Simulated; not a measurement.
# Ti2O: freezing in a mode, part 2 of 2

This session takes Ti2O and sets out to trace the energy along mode 7.

DFT r2SCAN+U, scalar-relativistic, plane waves, PAW.

**7. At x = 0.075 Å**

input.yaml reads:

```yaml
crystal:
  lattice:
    - [2.9688146624, 0.0, 0.0]
    - [-1.4844073312, 2.5710689168, 0.0]
    - [0.0, 0.0, 4.8887404327]
  atoms:
    - { symbol: Ti, position: [0.6624447971, 0.3333333333, 0.2707615662] }
    - { symbol: Ti, position: [0.3291114638, 0.6666666667, 0.7292384338] }
    - { symbol: O, position: [0.0252626076, 0.0, 0.0] }
basis:
  ecutwfc: 500
kpoints:
  mp_grid: { grid: [18, 18, 10] }
hamiltonian:
  xc: r2scan
  hubbard: { sites: [{ species: Ti, l: d, u_eff: 4.0 }] }
scf:
  occupations: { method: gaussian, width: 0.15 }
output:
  forces: true
  stress: true
  eigenvalues: true
```

Launch:

```bash
> dft run input.yaml --threads 2 --pin off --max-ram 5120MiB --backend cpu --events-out ev --progress --plain --runs-dir out
```

The program printed:

```text
[... 44 lines left out ...]
SCF 1 converged in 14 iterations: F = -5572.673425 eV  dr2 = 3.35e-8
SCF converged after 14 iterations
Free energy (F): -5572.673425 eV
Harris-Foulkes:  -5572.673425 eV  (|F-HF|=2.77e-8)
Internal energy: -5572.659048 eV  (E = F + TS)
E sigma→0 (E₀):  -5572.666237 eV
Entropy (-TS):   -0.014377 eV (-4.792 meV/atom)
Fermi energy:    15.612900 eV
--- Per-component energies (eV) ---
  E_band       = -302.144068
  E_kinetic    = 722.625641
  E_local      = -1770.829804  (includes V_loc(G=0)·N_el)
  E_nonlocal   = 59.671257
  E_hartree    = 712.625462
  E_xc         = -261.151173
  E_vxc        = -373.420744  (∫ρ·V_xc dr)
  E_hubbard    = 7.813929  (on-site DFT+U / exact-exchange correction)
  E_vhub       = 4.607233  (the Hubbard potential's part of the band-sum identity)
  E_paw        = -2272.144685  (= ΣΔE_a)
  E_vpaw       = -394.793529  (= ΣTr[D̂ρ^β])
  E_aug_tail   = 0.001247  (compensation charges beyond the density's cutoff)
  E_vtau       = 24.745242  (kinetic-family band-sum trace: ∫τ·v_τ [+ j·A + Jᵃ·Aᵃ] dr)
  E_ewald      = -2770.732069
  E_core_change = -0.538855  (= ΣΔE_core)
  E_smearing   = -0.014377  (= −TS)
  E_closure    = 0.000000  (closes the sum)
  Σ components = -5572.673425   (vs F -5572.673425, Δ=0.00e0)
--- Forces (eV/Å), atoms counted from 1 ---
  atom   1  Ti     0.28391622     0.01733640     0.02518159
  atom   2  Ti     0.28391622    -0.01733640    -0.02518159
  atom   3  O     -0.56797461     0.00000000     0.00000000
  max |Σ_I F_I| component: 1.42e-4 eV/Å
--- Stress (GPa, compression-positive) ---
        1.281785       0.000000       0.000000
        0.000000       0.181938       0.136481
        0.000000       0.136483       1.141267
  P = ⅓ Tr σ = 0.8683 GPa (8.683 kbar)
--- Band table (eV; the first three rows and the last of 866) ---
  k-point 0: bands = ["-45.0363", "-44.9153", "-20.5387", "-19.9927", "-19.9857", "-19.8796", "-19.8719", "-19.8660", "-7.0403", "7.3849", "9.2549", "9.2575", "10.7671", "14.8162", "15.5009", "16.2096", "16.2729", "16.6777", "16.7079"]
  k-point 1: bands = ["-45.0343", "-44.9177", "-20.5240", "-19.9929", "-19.9851", "-19.8927", "-19.8725", "-19.8688", "-7.0355", "7.3195", "9.2499", "9.2529", "10.9112", "14.6879", "15.5950", "16.1768", "16.2612", "16.7196", "16.7503"]
  k-point 2: bands = ["-45.0285", "-44.9246", "-20.4816", "-19.9960", "-19.9833", "-19.9331", "-19.8742", "-19.8717", "-7.0232", "7.1639", "9.2372", "9.2406", "11.2958", "14.4136", "15.7377", "16.0905", "16.2557", "16.8627", "16.8938"]
  k-point 865: bands = ["-44.9250", "-44.8938", "-20.3943", "-20.3287", "-20.2075", "-20.1096", "-20.0441", "-19.9767", "-6.4968", "7.2234", "8.1390", "8.3615", "13.6047", "13.9830", "14.4644", "16.7892", "17.2712", "17.6223", "17.8121"]
Occupation matrices written to <dir>
```

It took 49 s on 2 threads of Intel Xeon 6975P-C (Granite Rapids), shared host; peak memory 1.8 GiB.

**8. Point x = 0.263 Å**

Changes to input.yaml since step 7:

```diff
@@ -6,5 +6,5 @@
   atoms:
-    - { symbol: Ti, position: [0.6624447971, 0.3333333333, 0.2707615662] }
-    - { symbol: Ti, position: [0.3291114638, 0.6666666667, 0.7292384338] }
-    - { symbol: O, position: [0.0252626076, 0.0, 0.0] }
+    - { symbol: Ti, position: [0.6518901232, 0.3333333333, 0.2707615662] }
+    - { symbol: Ti, position: [0.3185567899, 0.6666666667, 0.7292384338] }
+    - { symbol: O, position: [0.0884191268, 0.0, 0.0] }
 basis:
```

Launch:

```bash
> dft run input.yaml --threads 2 --pin off --max-ram 5120MiB --backend cpu --events-out ev --progress --plain --runs-dir out
```

The program printed:

```text
[... 45 lines left out ...]
SCF 1 converged in 15 iterations: F = -5572.386325 eV  dr2 = 2.10e-8
SCF converged after 15 iterations
Free energy (F): -5572.386325 eV
Harris-Foulkes:  -5572.386325 eV  (|F-HF|=2.33e-8)
Internal energy: -5572.378360 eV  (E = F + TS)
E sigma→0 (E₀):  -5572.382342 eV
Entropy (-TS):   -0.007964 eV (-2.655 meV/atom)
Fermi energy:    15.635539 eV
--- Per-component energies (eV) ---
  E_band       = -301.154598
  E_kinetic    = 725.105760
  E_local      = -1790.029414  (includes V_loc(G=0)·N_el)
  E_nonlocal   = 60.523155
  E_hartree    = 722.130357
  E_xc         = -261.488125
  E_vxc        = -373.950612  (∫ρ·V_xc dr)
  E_hubbard    = 7.481166  (on-site DFT+U / exact-exchange correction)
  E_vhub       = 3.926383  (the Hubbard potential's part of the band-sum identity)
  E_paw        = -2272.872540  (= ΣΔE_a)
  E_vpaw       = -395.790516  (= ΣTr[D̂ρ^β])
  E_aug_tail   = 0.001270  (compensation charges beyond the density's cutoff)
  E_vtau       = 24.798469  (kinetic-family band-sum trace: ∫τ·v_τ [+ j·A + Jᵃ·Aᵃ] dr)
  E_ewald      = -2762.691133
  E_core_change = -0.538855  (= ΣΔE_core)
  E_smearing   = -0.007964  (= −TS)
  E_closure    = -0.000000  (closes the sum)
  Σ components = -5572.386325   (vs F -5572.386325, Δ=0.00e0)
--- Forces (eV/Å), atoms counted from 1 ---
  atom   1  Ti     1.07928449     0.32831324     0.56382031
  atom   2  Ti     1.07928449    -0.32831324    -0.56382031
  atom   3  O     -2.15842881     0.00000000     0.00000000
  max |Σ_I F_I| component: 1.40e-4 eV/Å
--- Stress (GPa, compression-positive) ---
       11.721231       0.000000       0.000000
        0.000000       3.207559       2.643996
        0.000000       2.644013      11.465783
  P = ⅓ Tr σ = 8.7982 GPa (87.982 kbar)
--- Band table (eV; the first three rows and the last of 866) ---
  k-point 0: bands = ["-44.9164", "-44.7937", "-20.4792", "-19.9946", "-19.9441", "-19.7472", "-19.6917", "-19.6791", "-7.0674", "7.3242", "9.1201", "9.1737", "10.7890", "14.2355", "15.5146", "16.0734", "16.3970", "16.6390", "16.9647"]
  k-point 1: bands = ["-44.9143", "-44.7962", "-20.4639", "-19.9969", "-19.9435", "-19.7614", "-19.6918", "-19.6799", "-7.0621", "7.2615", "9.1164", "9.1722", "10.9241", "14.2007", "15.4797", "16.0477", "16.3789", "16.7044", "17.0417"]
  k-point 2: bands = ["-44.9082", "-44.8033", "-20.4197", "-20.0060", "-19.9420", "-19.8002", "-19.6922", "-19.6818", "-7.0485", "7.1116", "9.1066", "9.1664", "11.2867", "14.0894", "15.4026", "15.9801", "16.3789", "16.8501", "17.2266"]
  k-point 865: bands = ["-44.8035", "-44.7715", "-20.3978", "-20.2938", "-20.0907", "-19.9595", "-19.8839", "-19.8464", "-6.5375", "7.1890", "7.9076", "8.3859", "13.5655", "13.8929", "14.4672", "16.8173", "17.1784", "17.8052", "18.1020"]
Occupation matrices written to <dir>
```

Wall time 53 s (2 threads of Intel Xeon 6975P-C (Granite Rapids), shared host); peak memory 1.7 GiB.

**9. Point x = 0.188 Å**

Changes to input.yaml since step 8:

```diff
@@ -6,5 +6,5 @@
   atoms:
-    - { symbol: Ti, position: [0.6518901232, 0.3333333333, 0.2707615662] }
-    - { symbol: Ti, position: [0.3185567899, 0.6666666667, 0.7292384338] }
-    - { symbol: O, position: [0.0884191268, 0.0, 0.0] }
+    - { symbol: Ti, position: [0.6561119928, 0.3333333333, 0.2707615662] }
+    - { symbol: Ti, position: [0.3227786595, 0.6666666667, 0.7292384338] }
+    - { symbol: O, position: [0.0631565191, 0.0, 0.0] }
 basis:
```

Launch:

```bash
> dft run input.yaml --threads 2 --pin off --max-ram 5120MiB --backend cpu --events-out ev --progress --plain --runs-dir out
```

The program printed:

```text
Warning: RAYON_NUM_THREADS=2 ignored (pool sized by the plan → 2); use --threads N
Ti: projections on atomic orbitals take those of the free atom [Ne] 3s2 3p6 3d2 4s2, of charge +0.00 (hamiltonian.pseudopotentials.projection_atoms); the dataset's partial waves leave at most 4.1e-7 of an orbital's norm unspanned inside its sphere
O: projections on atomic orbitals take those of the free atom [He] 2s2 2p4, of charge +0.00 (hamiltonian.pseudopotentials.projection_atoms); the dataset's partial waves leave at most 1.9e-8 of an orbital's norm unspanned inside its sphere
[... 10 set-up lines as earlier in the session ...]
Crystal: 3 atoms, lattice volume = 37.316 Å³
Basis set: ecut = 500 eV, 965 PW (Γ), exchange–correlation on 96×96×144 points (64 copies of the dense FFT grid, shifted against one another)
Bands: 19, of which v1, the nominal top of the filled ones, is band 15 counted from 1 (14 counted from 0)
[... 2 set-up lines as earlier in the session ...]
k-points: 866 of 3240 (time reversal used)
[... 10 set-up lines as earlier in the session ...]
SCF iter   1: F=—  HF=-5574.742794 eV  |F-HF|=—  |Δ(HF+E_count)|=         —  Δρ=1.19e-1  dr2=1.22e1  dr2_τ=8.95e-2  ethr=3.10e-3  ⟨swp⟩=4.3  Hψ=62467  notcnv=0
preconditioner: auto → Kerker (q_TF=auto, 2.631 Å⁻¹)  [metal: Δε(μ)=0.005 eV  Ē_g=7.708 eV  σ=0.150 eV  W_gap=0.02  n_scr=10 (ndim 8)  ℏωp=22.7 eV  f_vac=0.000  D(μ)=0.84/eV (n_scr^D=2)]
SCF iter   2: F=—  HF=-5573.164862 eV  |F-HF|=—  |Δ(HF+E_count)|=    1.58e0  Δρ=5.04e-2  dr2=3.69e0  dr2_τ=1.13e-1  ethr=3.10e-3  ⟨swp⟩=2.1  Hψ=33015  notcnv=0
SCF iter   3: F=—  HF=-5572.785847 eV  |F-HF|=—  |Δ(HF+E_count)|=   3.79e-1  Δρ=3.06e-2  dr2=1.43e0  dr2_τ=4.74e-2  ethr=3.10e-3  ⟨swp⟩=2.0  Hψ=32910  notcnv=0
SCF iter   4: F=—  HF=-5572.514835 eV  |F-HF|=—  |Δ(HF+E_count)|=   2.71e-1  Δρ=9.97e-3  dr2=7.82e-2  dr2_τ=4.20e-3  ethr=3.10e-3  ⟨swp⟩=2.7  Hψ=26040  notcnv=0
SCF iter   5: F=—  HF=-5572.521450 eV  |F-HF|=—  |Δ(HF+E_count)|=   6.62e-3  Δρ=4.87e-3  dr2=5.33e-3  dr2_τ=5.92e-4  ethr=2.61e-4  ⟨swp⟩=2.0  Hψ=28934  notcnv=0
SCF iter   6: F=—  HF=-5572.530300 eV  |F-HF|=—  |Δ(HF+E_count)|=   8.85e-3  Δρ=2.58e-3  dr2=1.35e-3  dr2_τ=5.97e-5  ethr=1.78e-5  ⟨swp⟩=2.8  Hψ=29503  notcnv=0
SCF iter   7: F=—  HF=-5572.535509 eV  |F-HF|=—  |Δ(HF+E_count)|=   5.21e-3  Δρ=2.16e-3  dr2=8.76e-4  dr2_τ=4.77e-5  ethr=4.49e-6  ⟨swp⟩=2.2  Hψ=30458  notcnv=0
SCF iter   8: F=—  HF=-5572.539219 eV  |F-HF|=—  |Δ(HF+E_count)|=   3.71e-3  Δρ=1.65e-3  dr2=5.43e-4  dr2_τ=1.92e-5  ethr=2.92e-6  ⟨swp⟩=2.2  Hψ=30306  notcnv=0
SCF iter   9: F=—  HF=-5572.541428 eV  |F-HF|=—  |Δ(HF+E_count)|=   2.21e-3  Δρ=1.32e-3  dr2=3.14e-4  dr2_τ=5.53e-6  ethr=1.81e-6  ⟨swp⟩=2.2  Hψ=30395  notcnv=0
SCF iter  10: F=—  HF=-5572.544176 eV  |F-HF|=—  |Δ(HF+E_count)|=   2.75e-3  Δρ=5.79e-4  dr2=7.09e-5  dr2_τ=5.77e-6  ethr=1.05e-6  ⟨swp⟩=3.1  Hψ=36574  notcnv=0
SCF iter  11: F=—  HF=-5572.544311 eV  |F-HF|=—  |Δ(HF+E_count)|=   1.35e-4  Δρ=2.68e-4  dr2=1.27e-5  dr2_τ=1.23e-6  ethr=2.36e-7  ⟨swp⟩=2.1  Hψ=32517  notcnv=0
SCF iter  12: F=—  HF=-5572.544345 eV  |F-HF|=—  |Δ(HF+E_count)|=   3.38e-5  Δρ=1.95e-4  dr2=8.07e-6  dr2_τ=1.05e-6  ethr=4.22e-8  ⟨swp⟩=2.1  Hψ=28610  notcnv=0
SCF iter  13: F=—  HF=-5572.544356 eV  |F-HF|=—  |Δ(HF+E_count)|=   1.15e-5  Δρ=9.41e-5  dr2=1.57e-6  dr2_τ=2.08e-7  ethr=2.69e-8  ⟨swp⟩=2.1  Hψ=29764  notcnv=0
SCF iter  14: F=—  HF=-5572.544361 eV  |F-HF|=—  |Δ(HF+E_count)|=   5.06e-6  Δρ=4.66e-5  dr2=3.53e-7  dr2_τ=3.39e-8  ethr=5.23e-9  ⟨swp⟩=2.4  Hψ=30254  notcnv=0
SCF iter  15: F=—  HF=-5572.544363 eV  |F-HF|=—  |Δ(HF+E_count)|=   1.62e-6  Δρ=2.55e-5  dr2=1.52e-7  dr2_τ=1.42e-8  ethr=3.33e-10  ⟨swp⟩=8.0  Hψ=87434  notcnv=0
SCF iter  16: F=-5572.544363 eV  HF=-5572.544363 eV  |F-HF|=1.31e-8  |Δ(HF+E_count)|=   3.05e-7  Δρ=9.58e-6  dr2=2.11e-8  dr2_τ=1.94e-9  ethr=3.33e-10  ⟨swp⟩=6.0  Hψ=69444  notcnv=0
SCF 1 converged in 16 iterations: F = -5572.544363 eV  dr2 = 2.11e-8
SCF converged after 16 iterations
Free energy (F): -5572.544363 eV
Harris-Foulkes:  -5572.544363 eV  (|F-HF|=1.31e-8)
Internal energy: -5572.534815 eV  (E = F + TS)
E sigma→0 (E₀):  -5572.539589 eV
Entropy (-TS):   -0.009548 eV (-3.183 meV/atom)
Fermi energy:    15.602314 eV
--- Per-component energies (eV) ---
  E_band       = -301.354197
  E_kinetic    = 724.001027
  E_local      = -1780.504999  (includes V_loc(G=0)·N_el)
  E_nonlocal   = 60.245456
  E_hartree    = 717.570561
  E_xc         = -261.331732
  E_vxc        = -373.696368  (∫ρ·V_xc dr)
  E_hubbard    = 7.551506  (on-site DFT+U / exact-exchange correction)
  E_vhub       = 4.079497  (the Hubbard potential's part of the band-sum identity)
  E_paw        = -2272.587817  (= ΣΔE_a)
  E_vpaw       = -395.391824  (= ΣTr[D̂ρ^β])
  E_aug_tail   = 0.001221  (compensation charges beyond the density's cutoff)
  E_vtau       = 24.771574  (kinetic-family band-sum trace: ∫τ·v_τ [+ j·A + Jᵃ·Aᵃ] dr)
  E_ewald      = -2766.941184
  E_core_change = -0.538855  (= ΣΔE_core)
  E_smearing   = -0.009548  (= −TS)
  E_closure    = 0.000000  (closes the sum)
  Σ components = -5572.544363   (vs F -5572.544363, Δ=0.00e0)
--- Forces (eV/Å), atoms counted from 1 ---
  atom   1  Ti     0.72619664     0.12879424     0.20491585
  atom   2  Ti     0.72619664    -0.12879424    -0.20491585
  atom   3  O     -1.45229935     0.00000000     0.00000000
  max |Σ_I F_I| component: 9.39e-5 eV/Å
--- Stress (GPa, compression-positive) ---
        7.673713       0.000000       0.000000
        0.000000       1.447965       1.050218
        0.000000       1.050237       6.783110
  P = ⅓ Tr σ = 5.3016 GPa (53.016 kbar)
--- Band table (eV; the first three rows and the last of 866) ---
  k-point 0: bands = ["-44.9573", "-44.8358", "-20.4825", "-20.0134", "-19.9804", "-19.7842", "-19.7385", "-19.7277", "-7.0454", "7.3534", "9.2039", "9.2229", "10.7773", "14.4368", "15.4648", "16.1786", "16.4505", "16.6250", "16.7647"]
  k-point 1: bands = ["-44.9552", "-44.8383", "-20.4676", "-20.0149", "-19.9799", "-19.7982", "-19.7387", "-19.7290", "-7.0404", "7.2896", "9.1995", "9.2200", "10.9164", "14.3788", "15.4539", "16.1469", "16.4356", "16.6943", "16.8415"]
  k-point 2: bands = ["-44.9493", "-44.8452", "-20.4244", "-20.0209", "-19.9786", "-19.8379", "-19.7392", "-19.7315", "-7.0274", "7.1373", "9.1883", "9.2112", "11.2892", "14.2127", "15.4279", "16.0676", "16.4471", "16.8555", "17.0340"]
  k-point 865: bands = ["-44.8449", "-44.8134", "-20.4037", "-20.3135", "-20.1280", "-19.9995", "-19.9318", "-19.8824", "-6.5089", "7.2202", "8.0180", "8.3994", "13.5740", "13.8923", "14.4603", "16.8021", "17.2027", "17.7617", "18.0028"]
Occupation matrices written to <dir>
```

Wall time 60 s (2 threads of Intel Xeon 6975P-C (Granite Rapids), shared host); peak memory 1.8 GiB.

**10. Results of the scan**

The scan, with free energies counted from the undisturbed cell:

```csv
x (Å),ΔE (meV/cell),force along the mode (eV/Å),pressure (GPa)
-0.300,414.3,2.921,10.8
-0.150,98.1,1.303,3.7
0.000,0.0,0.000,0.0
0.075,25.1,-0.663,0.9
0.188,154.2,-1.695,5.3
0.225,225.5,-2.107,7.0
0.263,312.2,-2.519,8.8
```

Not run, since symmetry makes them alike: 0.300 repeats -0.300, -0.225 repeats 0.225, 0.150 repeats -0.150, -0.075 repeats 0.075. Energy, pressure and gap are the same there.

**11. Summary of results**

The summary covers parts 1 to 2.

```
                                          quantity     value
                   harmonic wavenumber of the mode  362 cm⁻¹
the same from the force at an amplitude of 0.075 Å  359 cm⁻¹
```

**Reading.** The force at the smallest amplitude gives 359 cm⁻¹ against 362 cm⁻¹ from the phonon run, so the curve is close to a parabola there. No sampled point lies below the undisturbed cell. The final runs have no spin polarisation, so no magnetic state was tried and one may lie lower.
